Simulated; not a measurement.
# ClH₃NOSi radical: a spread of methods and bases

How do the results and run time of ClH₃NOSi radical respond when the settings are drawn wide?

Program: an electronic-structure code, Gaussian basis. Level of theory: the settings change from run to run. These are calculated values, not measurements.

## (1) The molecule

The geometry comes from an earlier relaxation with PBE0-D4 in a triple-zeta def2 set; it is a stationary point, not always the lowest conformer.

SMILES `N[SiH]([O])Cl`, 7 atoms, charge 0, spin multiplicity 2.

Atoms are counted from 1 here; the program's logs count them from 0.

Bond lengths: N1–Si2 1.716 Å, N1–H5 1.010 Å, N1–H6 1.010 Å, Si2–O3 1.626 Å, Si2–Cl4 2.040 Å, Si2–H7 1.475 Å. Angles: Si2–N1–H5 119.4°, Si2–N1–H6 119.1°, H5–N1–H6 111.6°, N1–Si2–O3 99.7°, N1–Si2–Cl4 110.6°, N1–Si2–H7 110.2°, O3–Si2–Cl4 112.0°, O3–Si2–H7 115.9°, Cl4–Si2–H7 108.2°.

## (2) wB97M-V/aug-cc-pVTZ

Set apart from the defaults: multiplicity 4, restricted open-shell orbitals, finite nuclei.

Contents of in.yaml:

```yaml
crystal:
  periodic: [false, false, false]
  atoms:
    - {symbol: N, position_ang: [-1.010998, 0.011635, 0.275505]}
    - {symbol: Si, position_ang: [0.650151, 0.124201, -0.140101]}
    - {symbol: O, position_ang: [1.158355, -1.335846, 0.364259]}
    - {symbol: Cl, position_ang: [0.871569, 0.355836, -2.154709]}
    - {symbol: H, position_ang: [-1.299463, 0.205928, 1.223229]}
    - {symbol: H, position_ang: [-1.573150, -0.716103, -0.141670]}
    - {symbol: H, position_ang: [1.264833, 1.286350, 0.527787]}
basis:
  gaussian: {orbitals: aug-cc-pVTZ, nuclear_model: gaussian}
magnetization: {spin_polarized: false, initial_magnetization: 3}
hamiltonian: {xc: {name: wB97M-V}}
output: {forces: true}
```

Command:

```console
$ dft run in.yaml --threads 4 --pin off --events-out ev --progress --plain --max-ram 10444MiB
```

Log, shortened:

```text
Functional definition: wB97M-V
  name "wB97M-V"
  cite "Mardirossian & Head-Gordon, J. Chem. Phys. 144, 214110 (2016) doi:10.1063/1.4952647"
  cite "Becke, J. Chem. Phys. 107, 8554 (1997) doi:10.1063/1.475007"
  cite "Vydrov & Van Voorhis, J. Chem. Phys. 133, 244103 (2010) doi:10.1063/1.3521275"
  # Of w^i u^j: cxij and so on, Table III.
[...]
  gx(w, u) = 1 - cx + cx01*u + cx10*w
  gss(w, u) = css00 + css04*u^4 + css10*w + css20*w^2 + css43*w^4*u^3
  gos(w, u) = cos00 + cos10*w + (cos20 + cos21*u)*w^2 + (cos60 + cos61*u)*w^6
[...]
      + integral(e_c_pw_mod_opposite_spin*gos(b97_w_opposite, b97_u_opposite)) + vv10(b, c)
1306 factors; their error is unknown
387 factors; integrals over basis functions are off by at most 1.5e-5 eV
[...]
mean field -23980.80952985 eV, -881.2784954455 hartree, gradient 1.6e-6 eV, S^2 3.750000; 8 other end points of the search recorded, 0 dependent functions left out
[...]
reference -23980.80958966 eV, -881.2784976434 hartree; 26, 23 occupied and 235, 238 virtual orbitals, 1306 factors
Total energy: -23980.80958966 eV, -881.2784976434 hartree
Atom 0 at    -1.010998     0.011635     0.275505 Å, force    -0.329643    -0.074422    -0.400927 eV/Å
Atom 1 at     0.650151     0.124201    -0.140101 Å, force     1.845821     2.352825    -1.438071 eV/Å
Atom 2 at     1.158355    -1.335846     0.364259 Å, force     0.680973    -1.180746     0.481571 eV/Å
Atom 3 at     0.871569     0.355836    -2.154709 Å, force     0.003163    -0.181542     0.167779 eV/Å
Atom 4 at    -1.299463     0.205928     1.223229 Å, force    -0.905478     0.777250     2.134920 eV/Å
Atom 5 at    -1.573150    -0.716103    -0.141670 Å, force    -1.482589    -1.235546    -1.017894 eV/Å
Atom 6 at     1.264833     1.286350     0.527787 Å, force     0.187753    -0.457821     0.072623 eV/Å
Dipole moment:     0.655096     0.278608    -0.347835 e Å
```

It took 2.1 min on 4 threads of Arm Neoverse V1, shared host; peak memory 1.9 GiB.

Largest force 3.318 eV/Å, dipole 3.81 D.

## (3) r2SCAN0/ANO-RCC-VTZP

This run has multiplicity 4, a point charge of 2.00 e beside it, D3(BJ) with three-body dispersion.

in.yaml, as its differences from that of step 2:

```diff
@@ -11,5 +11,5 @@
 basis:
-  gaussian: {orbitals: aug-cc-pVTZ, nuclear_model: gaussian}
-magnetization: {spin_polarized: false, initial_magnetization: 3}
-hamiltonian: {xc: {name: wB97M-V}}
+  gaussian: {orbitals: ANO-RCC-VTZP, point_charges: [{charge: 2.00, position_ang: [5.158, -0.520, 0.504]}]}
+magnetization: {spin_polarized: true, initial_magnetization: 3}
+hamiltonian: {xc: {name: r2SCAN0}, dispersion: d3bjatm}
 output: {forces: true}
```

Launched as before.

Log, shortened:

```text
Functional definition: r2SCAN0
  name "r2SCAN0"
  cite "Bursch, Neugebauer, Ehlert & Grimme, J. Chem. Phys. 156, 134105 (2022) doi:10.1063/5.0086040"
  cite "Furness, Kaplan, Ning, Perdew & Sun, J. Phys. Chem. Lett. 11, 8208 (2020) doi:10.1021/acs.jpclett.0c02405"
  cite "Furness, Kaplan, Ning, Perdew & Sun, J. Phys. Chem. Lett. 11, 9248 (2020) doi:10.1021/acs.jpclett.0c03077"
  parent r2scan
[...]
1347 factors; their error is unknown
[...]
mean field -24039.43060154 eV, -883.4327800951 hartree, gradient 1.6e-5 eV, S^2 3.768471; 2 other end points of the search recorded, 0 dependent functions left out
[...]
reference -24039.43063856 eV, -883.4327814557 hartree; 26, 23 occupied and 144, 147 virtual orbitals, 1347 factors
Total energy: -24039.47845900 eV, -883.4345388246 hartree
Relativity: scalar
Atom 0 at    -1.010998     0.011635     0.275505 Å, force    -1.150542    -1.063246     0.383101 eV/Å
Atom 1 at     0.650151     0.124201    -0.140101 Å, force     4.948020     2.775452    -1.649301 eV/Å
Atom 2 at     1.158355    -1.335846     0.364259 Å, force    -0.112851    -1.310795     0.590221 eV/Å
Atom 3 at     0.871569     0.355836    -2.154709 Å, force    -0.625647    -0.329884     0.747473 eV/Å
Atom 4 at    -1.299463     0.205928     1.223229 Å, force    -0.350552     0.397604     0.225845 eV/Å
Atom 5 at    -1.573150    -0.716103    -0.141670 Å, force    -0.608324    -0.038640    -0.216730 eV/Å
Atom 6 at     1.264833     1.286350     0.527787 Å, force    -0.027788    -0.908621     0.157249 eV/Å
Dipole moment:    -3.096028    -0.133892    -0.107033 e Å
```

It took 24 s on 4 threads of Arm Neoverse V1, shared host; peak memory 0.9 GiB.

Largest force 5.908 eV/Å, dipole 14.89 D, ⟨S²⟩ 3.768.

## (4) B97M-V/def2-mTZVP

Set apart from the defaults: high accuracy, the search for lower states set to off.

in.yaml, as its differences from that of step 3:

```diff
@@ -11,5 +11,6 @@
 basis:
-  gaussian: {orbitals: ANO-RCC-VTZP, point_charges: [{charge: 2.00, position_ang: [5.158, -0.520, 0.504]}]}
-magnetization: {spin_polarized: true, initial_magnetization: 3}
-hamiltonian: {xc: {name: r2SCAN0}, dispersion: d3bjatm}
-output: {forces: true}
+  gaussian: {orbitals: def2-mTZVP}
+magnetization: {spin_polarized: true, initial_magnetization: 1}
+hamiltonian: {xc: {name: B97M-V}}
+accuracy: high
+scf: {lower_state_search: off}
```

The command is unchanged.

Log, shortened:

```text
Functional definition: B97M-V
  name "B97M-V"
  cite "Mardirossian & Head-Gordon, J. Chem. Phys. 142, 074111 (2015) doi:10.1063/1.4907719"
  cite "Becke, J. Chem. Phys. 107, 8554 (1997) doi:10.1063/1.475007"
  cite "Vydrov & Van Voorhis, J. Chem. Phys. 133, 244103 (2010) doi:10.1063/1.3521275"
  # Of w^i u^j: cxij and so on, Table III.
[...]
  gx(w, u) = cx00 + cx01*u + cx02*u^2 + (cx10 + cx11*u)*w
  gss(w, u) = css00 + css02*u^2 + css10*w + (css32*w^3 + css42*w^4)*u^2
  gos(w, u) = cos00 + cos01*u + cos03*u^3 + cos10*w + cos32*w^3*u^2
[...]
      + integral(e_c_pw_mod_opposite_spin*gos(b97_w_opposite, b97_u_opposite)) + vv10(b, c)
[...]
1845 factors; integrals over basis functions are off by at most 3.9e-9 eV
[...]
mean field -23982.93770807 eV, -881.3567045524 hartree, gradient 2.3e-8 eV, S^2 0.757197; 0 other end points of the search recorded, 0 dependent functions left out
reference -23982.93771348 eV, -881.3567047513 hartree; 25, 24 occupied and 71, 72 virtual orbitals, 1845 factors
Total energy: -23982.93771348 eV, -881.3567047513 hartree
Checks for a lower state left out: stability, starts, cluster_reference, orbital_swaps, neighbouring_geometries, increment
```

Run time: 19 s. Hardware: 4 threads of Arm Neoverse V1, shared host; peak memory 0.28 GiB.

⟨S²⟩ 0.757.

## (5) B3LYP/def2-SVPD

This run has density fitting with def2-universal-jkfit, D3(BJ) with three-body dispersion, high accuracy.

in.yaml, as its differences from that of step 4:

```diff
@@ -11,6 +11,6 @@
 basis:
-  gaussian: {orbitals: def2-mTZVP}
+  gaussian: {orbitals: def2-SVPD, fitting: {mean_field: def2-universal-jkfit}}
 magnetization: {spin_polarized: true, initial_magnetization: 1}
-hamiltonian: {xc: {name: B97M-V}}
+hamiltonian: {xc: {name: B3LYP}, dispersion: d3bjatm}
 accuracy: high
-scf: {lower_state_search: off}
+output: {forces: true}
```

Same command.

Log, shortened:

```text
Functional definition: B3LYP
  name "B3LYP"
  cite "Stephens, Devlin, Chabalowski & Frisch, J. Phys. Chem. 98, 11623 (1994) doi:10.1021/j100096a001"
  cite "Becke, Phys. Rev. A 38, 3098 (1988) doi:10.1103/PhysRevA.38.3098"
  cite "Lee, Yang & Parr, Phys. Rev. B 37, 785 (1988) doi:10.1103/PhysRevB.37.785"
  cite "Vosko, Wilk & Nusair, Can. J. Phys. 58, 1200 (1980) doi:10.1139/p80-159"
[...]
464 factors; integrals over basis functions are off by at most 3.2e-1 eV
[...]
mean field -23979.55504276 eV, -881.2323938952 hartree, gradient 6.0e-8 eV, S^2 0.757516; 2 other end points of the search recorded, 0 dependent functions left out
[...]
reference -23979.55508152 eV, -881.2323953195 hartree; 25, 24 occupied and 93, 94 virtual orbitals, 464 factors
Total energy: -23979.83258432 eV, -881.2425933596 hartree
Atom 0 at    -1.010998     0.011635     0.275505 Å, force    -0.400988     0.009087     0.068977 eV/Å
Atom 1 at     0.650151     0.124201    -0.140101 Å, force     0.444570     0.716827     0.230854 eV/Å
Atom 2 at     1.158355    -1.335846     0.364259 Å, force     0.218904    -0.760645     0.269166 eV/Å
Atom 3 at     0.871569     0.355836    -2.154709 Å, force     0.056554     0.087691    -0.710394 eV/Å
Atom 4 at    -1.299463     0.205928     1.223229 Å, force    -0.119603     0.075303     0.248791 eV/Å
Atom 5 at    -1.573150    -0.716103    -0.141670 Å, force    -0.197537    -0.176367    -0.124013 eV/Å
Atom 6 at     1.264833     1.286350     0.527787 Å, force    -0.001900     0.048106     0.016618 eV/Å
Dipole moment:    -0.500933     0.244552     0.263411 e Å
```

Run time: 4.9 s. Hardware: 4 threads of Arm Neoverse V1, shared host; peak memory 0.3 GiB.

Largest force 0.875 eV/Å, dipole 2.96 D, ⟨S²⟩ 0.758.

## (6) LC-wPBE/cc-pVTZ

This run has restricted open-shell orbitals.

in.yaml, as its differences from that of step 5:

```diff
@@ -11,6 +11,4 @@
 basis:
-  gaussian: {orbitals: def2-SVPD, fitting: {mean_field: def2-universal-jkfit}}
-magnetization: {spin_polarized: true, initial_magnetization: 1}
-hamiltonian: {xc: {name: B3LYP}, dispersion: d3bjatm}
-accuracy: high
-output: {forces: true}
+  gaussian: {orbitals: cc-pVTZ}
+magnetization: {spin_polarized: false, initial_magnetization: 1}
+hamiltonian: {xc: {name: LC-wPBE}}
```

Launched as before.

Log, shortened:

```text
Functional definition: LC-wPBE
  name "LC-wPBE"
  cite "Vydrov & Scuseria, J. Chem. Phys. 125, 234109 (2006) doi:10.1063/1.2409292"
  cite "Heyd & Scuseria, J. Chem. Phys. 120, 7274 (2004) doi:10.1063/1.1668634"
  cite "Ernzerhof & Perdew, J. Chem. Phys. 109, 3313 (1998) doi:10.1063/1.476928"
  cite "Perdew, Burke & Ernzerhof, Phys. Rev. Lett. 77, 3865 (1996) doi:10.1103/PhysRevLett.77.3865"
  parent pbe
[...]
1070 factors; their error is unknown
300 factors; integrals over basis functions are off by at most 4.1e-5 eV
[...]
mean field -23981.44255563 eV, -881.3017587138 hartree, gradient 7.2e-6 eV, S^2 0.750000; 4 other end points of the search recorded, 0 dependent functions left out
reference -23981.44255564 eV, -881.3017587140 hartree; 25, 24 occupied and 145, 146 virtual orbitals, 1070 factors
Total energy: -23981.44255564 eV, -881.3017587140 hartree
```

Run time: 6.5 s. Hardware: 4 threads of Arm Neoverse V1, shared host; peak memory 0.51 GiB.

## (7) B3LYP/ANO-RCC-VTZP

Set apart from the defaults: a grid of angular degree 11, D3(BJ) with three-body dispersion, high accuracy, the search for lower states set to light.

in.yaml, as its differences from that of step 6:

```diff
@@ -11,4 +11,7 @@
 basis:
-  gaussian: {orbitals: cc-pVTZ}
-magnetization: {spin_polarized: false, initial_magnetization: 1}
-hamiltonian: {xc: {name: LC-wPBE}}
+  gaussian: {orbitals: ANO-RCC-VTZP, final_grid: {core_spheres: 5, valence_spheres: 4, degree: 11}}
+magnetization: {spin_polarized: true, initial_magnetization: 1}
+hamiltonian: {xc: {name: B3LYP}, dispersion: d3bjatm}
+accuracy: high
+scf: {lower_state_search: light}
+output: {forces: true}
```

Same command.

Log, shortened:

```text
Functional definition: B3LYP
  name "B3LYP"
  cite "Stephens, Devlin, Chabalowski & Frisch, J. Phys. Chem. 98, 11623 (1994) doi:10.1021/j100096a001"
  cite "Becke, Phys. Rev. A 38, 3098 (1988) doi:10.1103/PhysRevA.38.3098"
  cite "Lee, Yang & Parr, Phys. Rev. B 37, 785 (1988) doi:10.1103/PhysRevB.37.785"
  cite "Vosko, Wilk & Nusair, Can. J. Phys. 58, 1200 (1980) doi:10.1139/p80-159"
[...]
3150 factors; integrals over basis functions are off by at most 3.8e-9 eV
[...]
mean field -24048.67528070 eV, -883.7725157880 hartree, gradient 5.1e-8 eV, S^2 0.757610; 2 other end points of the search recorded, 0 dependent functions left out
[...]
reference -24048.67532861 eV, -883.7725175488 hartree; 25, 24 occupied and 145, 146 virtual orbitals, 3150 factors
Total energy: -24048.95283142 eV, -883.7827155889 hartree
Relativity: scalar
Atom 0 at    -1.010998     0.011635     0.275505 Å, force    -0.351391     0.008219     0.057764 eV/Å
Atom 1 at     0.650151     0.124201    -0.140101 Å, force     0.353398     0.311366     0.243080 eV/Å
Atom 2 at     1.158355    -1.335846     0.364259 Å, force     0.021617    -0.206444     0.048789 eV/Å
Atom 3 at     0.871569     0.355836    -2.154709 Å, force     0.016007     0.036124    -0.297382 eV/Å
Atom 4 at    -1.299463     0.205928     1.223229 Å, force    -0.010866    -0.015115    -0.027867 eV/Å
Atom 5 at    -1.573150    -0.716103    -0.141670 Å, force     0.034907    -0.025033     0.044791 eV/Å
Atom 6 at     1.264833     1.286350     0.527787 Å, force    -0.063673    -0.109117    -0.069174 eV/Å
Dipole moment:    -0.490259     0.236164     0.247471 e Å
```

Wall time 98 s (4 threads of Arm Neoverse V1, shared host); peak memory 1.2 GiB.

Largest force 0.530 eV/Å, dipole 2.87 D, ⟨S²⟩ 0.758.

## (8) rPW86-PBE/aug-cc-pVTZ

Options: charge +1, multiplicity 1, rVV10 dispersion.

in.yaml, as its differences from that of step 7:

```diff
@@ -11,7 +11,5 @@
 basis:
-  gaussian: {orbitals: ANO-RCC-VTZP, final_grid: {core_spheres: 5, valence_spheres: 4, degree: 11}}
-magnetization: {spin_polarized: true, initial_magnetization: 1}
-hamiltonian: {xc: {name: B3LYP}, dispersion: d3bjatm}
-accuracy: high
-scf: {lower_state_search: light}
+  gaussian: {orbitals: aug-cc-pVTZ}
+total_charge: 1
+hamiltonian: {xc: {name: rPW86-PBE}, dispersion: rvv10}
 output: {forces: true}
```

Launched as before.

Log, shortened:

```text
Functional definition: rPW86-PBE+rVV10
  name "rPW86-PBE+rVV10"
  cite "Murray, Lee & Langreth, J. Chem. Theory Comput. 5, 2754 (2009) doi:10.1021/ct900365q"
  cite "Perdew, Burke & Ernzerhof, Phys. Rev. Lett. 77, 3865 (1996) doi:10.1103/PhysRevLett.77.3865"
  cite "Vydrov & Van Voorhis, J. Chem. Phys. 133, 244103 (2010) doi:10.1063/1.3521275"
  cite "Sabatini, Gorni & de Gironcoli, Phys. Rev. B 87, 041108(R) (2013) doi:10.1103/PhysRevB.87.041108"
  parent "pbe"
[...]
1294 factors; their error is unknown
[...]
mean field -23999.22168733 eV, -881.9551297526 hartree, gradient 1.5e-5 eV, S^2 0.000000; 5 other end points of the search recorded, 0 dependent functions left out
[...]
reference -23999.22181267 eV, -881.9551343589 hartree; 24, 24 occupied and 237, 237 virtual orbitals, 1294 factors
Total energy: -23999.22181267 eV, -881.9551343589 hartree
Atom 0 at    -1.010998     0.011635     0.275505 Å, force    -0.198500    -0.888867     0.248635 eV/Å
Atom 1 at     0.650151     0.124201    -0.140101 Å, force     2.234674     1.469026    -0.238289 eV/Å
Atom 2 at     1.158355    -1.335846     0.364259 Å, force    -0.873109    -0.437897     0.100856 eV/Å
Atom 3 at     0.871569     0.355836    -2.154709 Å, force    -0.050481    -0.050945    -0.521094 eV/Å
Atom 4 at    -1.299463     0.205928     1.223229 Å, force    -0.478525     0.372474     0.676297 eV/Å
Atom 5 at    -1.573150    -0.716103    -0.141670 Å, force    -0.597000    -0.519194    -0.303757 eV/Å
Atom 6 at     1.264833     1.286350     0.527787 Å, force    -0.037058     0.055403     0.037350 eV/Å
Dipole moment:    -0.800858     0.239012     0.434616 e Å
```

It took 16 s on 4 threads of Arm Neoverse V1, shared host; peak memory 0.53 GiB.

Largest force 2.685 eV/Å.

## (9) BHLYP/def2-TZVPD

in.yaml, as its differences from that of step 8:

```diff
@@ -11,5 +11,4 @@
 basis:
-  gaussian: {orbitals: aug-cc-pVTZ}
-total_charge: 1
-hamiltonian: {xc: {name: rPW86-PBE}, dispersion: rvv10}
-output: {forces: true}
+  gaussian: {orbitals: def2-TZVPD}
+magnetization: {spin_polarized: true, initial_magnetization: 1}
+hamiltonian: {xc: {name: BHLYP}}
```

Same command.

Log:

```text
Functional definition: BHLYP
  name "BHLYP"
  cite "Becke, J. Chem. Phys. 98, 1372 (1993) doi:10.1063/1.464304"
  cite "Becke, Phys. Rev. A 38, 3098 (1988) doi:10.1103/PhysRevA.38.3098"
  cite "Lee, Yang & Parr, Phys. Rev. B 37, 785 (1988) doi:10.1103/PhysRevB.37.785"
  parameter a = 0.5
  exchange = (1 - a)*b88_x + a*exact_x
  correlation = lyp_c
1194 factors; their error is unknown
mean field evaluation 1: about -23971.0121 eV, gradient 5.7e1 eV
mean field evaluation 2: about -23855.9627 eV, gradient 1.4e2 eV
mean field evaluation 4: about -23984.7409 eV, gradient 2.8e1 eV
mean field evaluation 8: about -23987.9395 eV, gradient 7.4e-1 eV
mean field evaluation 16: about -23988.0508 eV, gradient 2.0e-2 eV
mean field evaluation 32: about -23988.0508 eV, gradient 5.1e-5 eV
mean field -23988.05081355 eV, -881.5446077130 hartree, gradient 1.6e-5 eV, S^2 0.758842; 2 other end points of the search recorded, 0 dependent functions left out
reference -23988.05100492 eV, -881.5446147459 hartree; 25, 24 occupied and 168, 169 virtual orbitals, 1194 factors
Total energy: -23988.05100492 eV, -881.5446147459 hartree
```

Run time: 11 s. Hardware: 4 threads of Arm Neoverse V1, shared host; peak memory 0.81 GiB.

⟨S²⟩ 0.759.

## (10) r2SCAN/6-31++G**

This run has charge +1, multiplicity 1, density fitting with def2-universal-jkfit.

in.yaml, as its differences from that of step 9:

```diff
@@ -11,4 +11,4 @@
 basis:
-  gaussian: {orbitals: def2-TZVPD}
-magnetization: {spin_polarized: true, initial_magnetization: 1}
-hamiltonian: {xc: {name: BHLYP}}
+  gaussian: {orbitals: "6-31++G**", fitting: {mean_field: def2-universal-jkfit}}
+total_charge: 1
+hamiltonian: {xc: {name: r2SCAN}}
```

Same command.

Log, shortened:

```text
Functional definition: r2SCAN
  name "r2SCAN"
  cite "Furness, Kaplan, Ning, Perdew & Sun, J. Phys. Chem. Lett. 11, 8208 (2020) doi:10.1021/acs.jpclett.0c02405"
  cite "Furness, Kaplan, Ning, Perdew & Sun, J. Phys. Chem. Lett. 11, 9248 (2020) doi:10.1021/acs.jpclett.0c03077"
  parent r2scan
[...]
464 factors; integrals over basis functions are off by at most 3.2e-1 eV
[...]
mean field -23972.14318600 eV, -880.9600131834 hartree, gradient 5.9e-5 eV, S^2 0.000000; 5 other end points of the search recorded, 0 dependent functions left out
reference -23972.14322156 eV, -880.9600144901 hartree; 24, 24 occupied and 78, 78 virtual orbitals, 464 factors
Total energy: -23972.14322156 eV, -880.9600144901 hartree
```

Run time: 3.7 s. Hardware: 4 threads of Arm Neoverse V1, shared host.

## (11) The runs in one table

```
                level  charge  multiplicity               geometry  functions  energy (eV)     time
  wB97M-V/aug-cc-pVTZ       0             4                relaxed        261   -23980.810  2.1 min
 r2SCAN0/ANO-RCC-VTZP       0             4  relaxed, point charge        170   -24039.478     24 s
    B97M-V/def2-mTZVP       0             2                relaxed         96   -23982.938     19 s
      B3LYP/def2-SVPD       0             2                relaxed        118   -23979.833    4.9 s
      LC-wPBE/cc-pVTZ       0             2                relaxed        170   -23981.443    6.5 s
   B3LYP/ANO-RCC-VTZP       0             2                relaxed        170   -24048.953     98 s
rPW86-PBE/aug-cc-pVTZ       1             1                relaxed        261   -23999.222     16 s
     BHLYP/def2-TZVPD       0             2                relaxed        193   -23988.051     11 s
     r2SCAN/6-31++G**       1             1                relaxed        102   -23972.143    3.7 s
```

## (12) Results

```
                                         quantity                         value
                                             runs                             9
                                         quickest       r2SCAN/6-31++G**, 3.7 s
                                          slowest  wB97M-V/aug-cc-pVTZ, 2.1 min
spread of total energies, same state and geometry                       69.1 eV
                  dipole, same state and geometry                2.87 to 2.96 D
```

**Reading.** Run time spans a factor of 35, from r2SCAN/6-31++G** to wB97M-V/aug-cc-pVTZ. The jobs differ in tasks and options as well as level. Total energies at one charge and spin differ by 69 eV between levels, so only differences within one level mean anything. Some of these runs are scalar-relativistic and others not, which shifts the totals of all-electron atoms past neon by several eV an atom and more; core potentials, where a basis has them, take the core out of the total altogether. At the PBE0-D4/def2-TZVP geometry and in the same state, the sound runs without point charges leave forces up to 0.87 eV/Å (B3LYP/def2-SVPD).
